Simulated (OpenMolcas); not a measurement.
# Tc⁴⁺ among point charges: CASSCF and CASPT2 levels and susceptibility, part 2 of 2

How does a field of 6 point charges split the states of Tc⁴⁺, and what χT follows?

OpenMolcas 26.06; ANO-RCC-VDZP, DKH2, active space 3 electrons in 5 orbitals (4d), orbitals: per spin and parity. Surroundings: 6 point charges of -1.7 e arranged as an octahedron (Oh), 2.01 Å from the ion. Earlier steps stand in the parts before.

**6. CASPT2: IPEA 0.25, imaginary shift 0.1 (closed shells correlated: 4s 4p)**

Contents of a.inp:

```
>>> COPY JOB001 $Project.JobIph
&CASPT2
Multistate=10 1 2 3 4 5 6 7 8 9 10
NoMult
Frozen=8 6
IPEA=0.25
Imaginary=0.1
MaxIter=60
WThr=0.0 0.3 0.05
PrWF=0.5
NoMix
>>> COPY JOB002 $Project.JobIph
&CASPT2
Multistate=40 1 2 3 4 5 6 7 8 9 10 11 12 13 14 15 16 17 18 19 20 21 22
23 24 25 26 27 28 29 30 31 32 33 34 35 36 37 38 39 40
NoMult
Frozen=8 6
IPEA=0.25
Imaginary=0.1
MaxIter=60
WThr=0.0 0.3 0.05
PrWF=0.5
NoMix
```

The log of the run:

```text
Orbital specifications:
      -----------------------

      Symmetry species                           1   2
                                                ag  au
      Frozen orbitals                            8   6
      Inactive orbitals                          1   3
      Active orbitals                            5   0
      Secondary orbitals                         7  13
      Deleted orbitals                           0   0
      Number of basis functions                 21  22
Type of calculation                        SS-CASPT2
      Fock operator                              state-specific
      IPEA shift                                 0.25
      Real shift                                 0.00
      Imaginary shift                            0.10
      The input orbitals will be transformed to quasi-canonical
Reference energy:       -4289.9462426292
      E2 (Non-variational):      -0.1881925951
      Shift correction:          -0.0000936883
      E2 (Variational):          -0.1882862834
      Total energy:           -4290.1345289126
      Residual norm:              0.0000000256
      Reference weight:           0.96098
      Contributions to the CASPT2 correlation energy
      Active & Virtual Only:         -0.0129919647
      One Inactive Excited:          -0.0861727751
      Two Inactive Excited:          -0.0890278553
Reference energy:       -4289.9113977519
      E2 (Non-variational):      -0.1897279158
      Shift correction:          -0.0000971521
      E2 (Variational):          -0.1898250679
      Total energy:           -4290.1012228199
      Residual norm:              0.0000000452
      Reference weight:           0.96015
      Contributions to the CASPT2 correlation energy
      Active & Virtual Only:         -0.0133324243
      One Inactive Excited:          -0.0872019447
      Two Inactive Excited:          -0.0891935468
::    CASPT2 Root  1     Total energy:  -4290.13452891
::    CASPT2 Root  2     Total energy:  -4290.10122282
::    CASPT2 Root  3     Total energy:  -4290.10173375
::    CASPT2 Root  4     Total energy:  -4290.10162558
::    CASPT2 Root  5     Total energy:  -4290.07816070
::    CASPT2 Root  6     Total energy:  -4290.07853605
::    CASPT2 Root  7     Total energy:  -4290.07830474
::    CASPT2 Root  8     Total energy:  -4290.03607703
::    CASPT2 Root  9     Total energy:  -4290.03614433
::    CASPT2 Root 10     Total energy:  -4290.03744116
Orbital specifications:
      -----------------------

      Symmetry species                           1   2
                                                ag  au
      Frozen orbitals                            8   6
      Inactive orbitals                          1   3
      Active orbitals                            5   0
      Secondary orbitals                         7  13
      Deleted orbitals                           0   0
      Number of basis functions                 21  22
Type of calculation                        SS-CASPT2
      Fock operator                              state-specific
      IPEA shift                                 0.25
      Real shift                                 0.00
      Imaginary shift                            0.10
      The input orbitals will be transformed to quasi-canonical
Reference energy:       -4289.8700629462
      E2 (Non-variational):      -0.1959373594
      Shift correction:          -0.0001146644
      E2 (Variational):          -0.1960520239
      Total energy:           -4290.0661149701
      Residual norm:              0.0000009144
      Reference weight:           0.95800
      Contributions to the CASPT2 correlation energy
      Active & Virtual Only:         -0.0158585357
      One Inactive Excited:          -0.0894026590
      Two Inactive Excited:          -0.0906761647
Reference energy:       -4289.8700629462
      E2 (Non-variational):      -0.1961672217
      Shift correction:          -0.0001148845
      E2 (Variational):          -0.1962821062
      Total energy:           -4290.0663450524
      Residual norm:              0.0000009083
      Reference weight:           0.95791
      Contributions to the CASPT2 correlation energy
      Active & Virtual Only:         -0.0158571573
      One Inactive Excited:          -0.0896334917
      Two Inactive Excited:          -0.0906765727
::    CASPT2 Root  1     Total energy:  -4290.06611497
::    CASPT2 Root  2     Total energy:  -4290.06634505
::    CASPT2 Root  3     Total energy:  -4290.06244123
::    CASPT2 Root  4     Total energy:  -4290.06245120
::    CASPT2 Root  5     Total energy:  -4290.06221369
::    CASPT2 Root  6     Total energy:  -4290.04274366
::    CASPT2 Root  7     Total energy:  -4290.04394148
::    CASPT2 Root  8     Total energy:  -4290.04393424
::    CASPT2 Root  9     Total energy:  -4290.04395213
::    CASPT2 Root 10     Total energy:  -4290.02759234
::    CASPT2 Root 11     Total energy:  -4290.02803771
::    CASPT2 Root 12     Total energy:  -4290.02802991
::    CASPT2 Root 13     Total energy:  -4290.02558211
::    CASPT2 Root 14     Total energy:  -4290.02663019
::    CASPT2 Root 15     Total energy:  -4290.02668708
::    CASPT2 Root 16     Total energy:  -4290.02003895
::    CASPT2 Root 17     Total energy:  -4290.02023271
::    CASPT2 Root 18     Total energy:  -4290.00823770
::    CASPT2 Root 19     Total energy:  -4290.00846478
::    CASPT2 Root 20     Total energy:  -4290.00846472
::    CASPT2 Root 21     Total energy:  -4289.98780129
::    CASPT2 Root 22     Total energy:  -4289.98779475
::    CASPT2 Root 23     Total energy:  -4289.98759558
::    CASPT2 Root 24     Total energy:  -4289.98813917
::    CASPT2 Root 25     Total energy:  -4289.98868716
::    CASPT2 Root 26     Total energy:  -4289.98880198
::    CASPT2 Root 27     Total energy:  -4289.96331486
::    CASPT2 Root 28     Total energy:  -4289.96333258
::    CASPT2 Root 29     Total energy:  -4289.97020526
::    CASPT2 Root 30     Total energy:  -4289.96688506
```

This run: 3.6 s of run time, 1 thread, shared host.

SS-CASPT2: lowest energy less the reference's lowest, -0.1883 hartree; reference weights 0.951 to 0.961.

Spin-free states, with their symmetry labels:

| state | degeneracy | E (cm-1) | free-ion L (%) |
| --- | --- | --- | --- |
| 4A2 | 1 | 0 | F (100) |
| 4T2 | 3 | 7243 | F (100) |
| 4T1 | 3 | 12333 | F (91) |
| 2E | 2 | 14990 | G (70) |
| 2T1 | 3 | 15837 | G (54) |
| 2T2 | 3 | 19881 | G (44) |
| 2A1 | 1 | 20145 | G (100) |
| 4T1 | 3 | 21503 | P (91) |
| 2T2 | 3 | 23405 | H (57) |
| 2T1 | 3 | 23754 | H (51) |
| 2E | 2 | 25106 | H (51) |
| 2T1 | 3 | 27684 | P (49) |
| 2T2 | 3 | 32040 | D (62) |
| 2T1 | 3 | 32219 | H (77) |
| 2A2 | 1 | 36065 | F (100) |
| 2T2 | 3 | 36852 | F (91) |
| 2E | 2 | 37575 | D (42) |
| 2T1 | 3 | 40714 | F (90) |
| 2E | 2 | 54942 | D (97) |
| 2T2 | 3 | 57811 | D (93) |

With spin-orbit coupling:

| E (cm-1) | Degeneracy | Label | 2S+1 | g |
| --- | --- | --- | --- | --- |
| 0 | 4 | Γ8 | 4 |  |
| 7060 | 2 | Γ7 | 4 | 2.37 2.37 2.37 |
| 7100 | 4 | Γ8 | 4 |  |
| 7510 | 4 | Γ8 | 4 |  |
| 7760 | 2 | Γ6 | 4 | 2.65 2.65 2.65 |
| 11910 | 2 | Γ7 | 4 | 0.49 0.49 0.49 |
| 12190 | 4 | Γ8 | 4 |  |
| 12860 | 4 | Γ8 | 4 |  |
| 13550 | 2 | Γ6 | 4 | 4.30 4.30 4.30 |
| 15230 | 4 | Γ8 | 2 |  |
| 16310 | 4 | Γ8 | 2 |  |
| 16310 | 2 | Γ6 | 2 | 0.37 0.37 0.37 |
| 20260 | 4 | Γ8 | 2 |  |
| 20380 | 2 | Γ7 | 2 | 0.45 0.45 0.45 |
| 20600 | 2 | Γ6 | 4 | 3.08 3.08 3.08 |
| 21000 | 4 | Γ8 | 4 |  |
| 21410 | 2 | Γ6 | 2 | 2.64 2.64 2.64 |
| 22150 | 4 | Γ8 | 4 |  |
| 22260 | 2 | Γ7 | 4 | 2.32 2.32 2.32 |
| 23540 | 2 | Γ6 | 2 | 0.63 0.63 0.63 |
| 23770 | 4 | Γ8 | 2 |  |
| 23990 | 2 | Γ7 | 2 | 2.10 2.10 2.10 |
| 25030 | 4 | Γ8 | 2 |  |
| 25920 | 4 | Γ8 | 2 |  |

Powder χT (cm³ K/mol): 1.17 at 2 K, 1.17 at 5 K, 1.17 at 10 K, 1.18 at 20 K, 1.18 at 50 K, 1.20 at 100 K, 1.21 at 150 K, 1.22 at 200 K, 1.24 at 250 K, 1.25 at 300 K.

**7. The methods side by side**

A. CASSCF
B. SS-CASPT2, IPEA 0.25, imaginary shift 0.1 (closed shells correlated: 4s 4p)

| method | ground state | first state of that spin (cm-1) | first gap with spin-orbit (cm-1) | χT at 300 K |
| --- | --- | --- | --- | --- |
| A | 4A2 | 4T2 7648 | 7444.4 | 1.28 |
| B | 4A2 | 4T2 7243 | 7060.1 | 1.25 |

**8. Summary of results**

The summary covers parts 1 to 2.

```
                                            quantity                                                                        value
                                              method  SS-CASPT2, IPEA 0.25, imaginary shift 0.1 (closed shells correlated: 4s 4p)
                              spin-free ground state                                              4A2, 1-fold in its orbital part
first state of the same spin within the active space                                                             4T2 at 7240 cm⁻¹
                                        lowest level                                                                    4-fold Γ8
                                          next level                                                                  7060.1 cm⁻¹
                                         χT at 300 K                                                               1.25 cm³ K/mol
                           effective moment at 300 K                                                                      3.16 μB
```

Cost by method:

| method | time of its own steps | time with the reference |
| --- | --- | --- |
| A. CASSCF | 12 s | 12 s |
| B. SS-CASPT2, IPEA 0.25, imaginary shift 0.1, +4s 4p | 3.6 s | 16 s |

Times are of one thread on a shared host.

What this shows: The spin-free ground state (4A2) comes to 100 % from free-ion F terms and keeps the highest spin of the shell. χT at 300 K is 1.25, against 1.88 cm³ K/mol for the spin alone, so spin-orbit coupling lowers it. CASPT2 does not keep the components of a term degenerate, and the means are used. The field of point charges can differ much from that of real complexes. Point charges carry no covalency, so the field is a model and not that of real ligands.

Of two timed runs behind this, the shorter took 2.6 s of wall time and the longer 12 s, on one thread (processor not recorded). Launch command: `OMP_NUM_THREADS=1 MOLCAS_MEM=1689 MOLCAS_PROJECT=a pymolcas a.inp > a.log`.
